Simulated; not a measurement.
GdO: equation of state with r2SCAN

The system is GdO.

```xyz
2
Lattice="0.0000 2.7000 2.7000 2.7000 0.0000 2.7000 2.7000 2.7000 0.0000" Properties=species:S:1:pos:R:3 pbc="T T T"
Gd    0.0000    0.0000    0.0000
O     4.0500    4.0500    4.0500
```

```json
{
  "Program": "unnamed code",
  "Task": "equation of state",
  "Functional": "r2SCAN",
  "Potentials or basis": "built-in PAW",
  "Cutoff": "500 eV",
  "Density cutoff": "2000 eV",
  "k mesh": "9 × 9 × 9",
  "Occupations": "fermi-dirac, width 0.05 eV",
  "Spin": "collinear spin, ferromagnetic start",
  "Starting moments": "[7.0, 0.0] μB"
}
```

```json
{
  "Equilibrium volume": "19.25 Å³/atom",
  "Bulk modulus": "109 GPa",
  "Pressure derivative of the bulk modulus": "4.0"
}
```

Energy against volume, from the lowest point:
| volume (Å³/atom) | energy (meV/atom) |
| --- | --- |
| 18.502 | 10.49 |
| 18.896 | 2.24 |
| 19.289 | 0.00 |
| 19.683 | 3.16 |
| 20.077 | 11.20 |
| 20.470 | 23.65 |
| 20.864 | 40.07 |

All runs of the series together: 91 s on 2 threads of Arm Neoverse V1 (shared host).

Caveat: the magnetic or orbital state may not be the lowest; the PAW data sets were made with another functional, which shifts forces and pressure a little; without U or exact exchange the f levels are misplaced, which can close gaps and shift moments and volumes. The state reached can hang on the start; a lower one may exist.
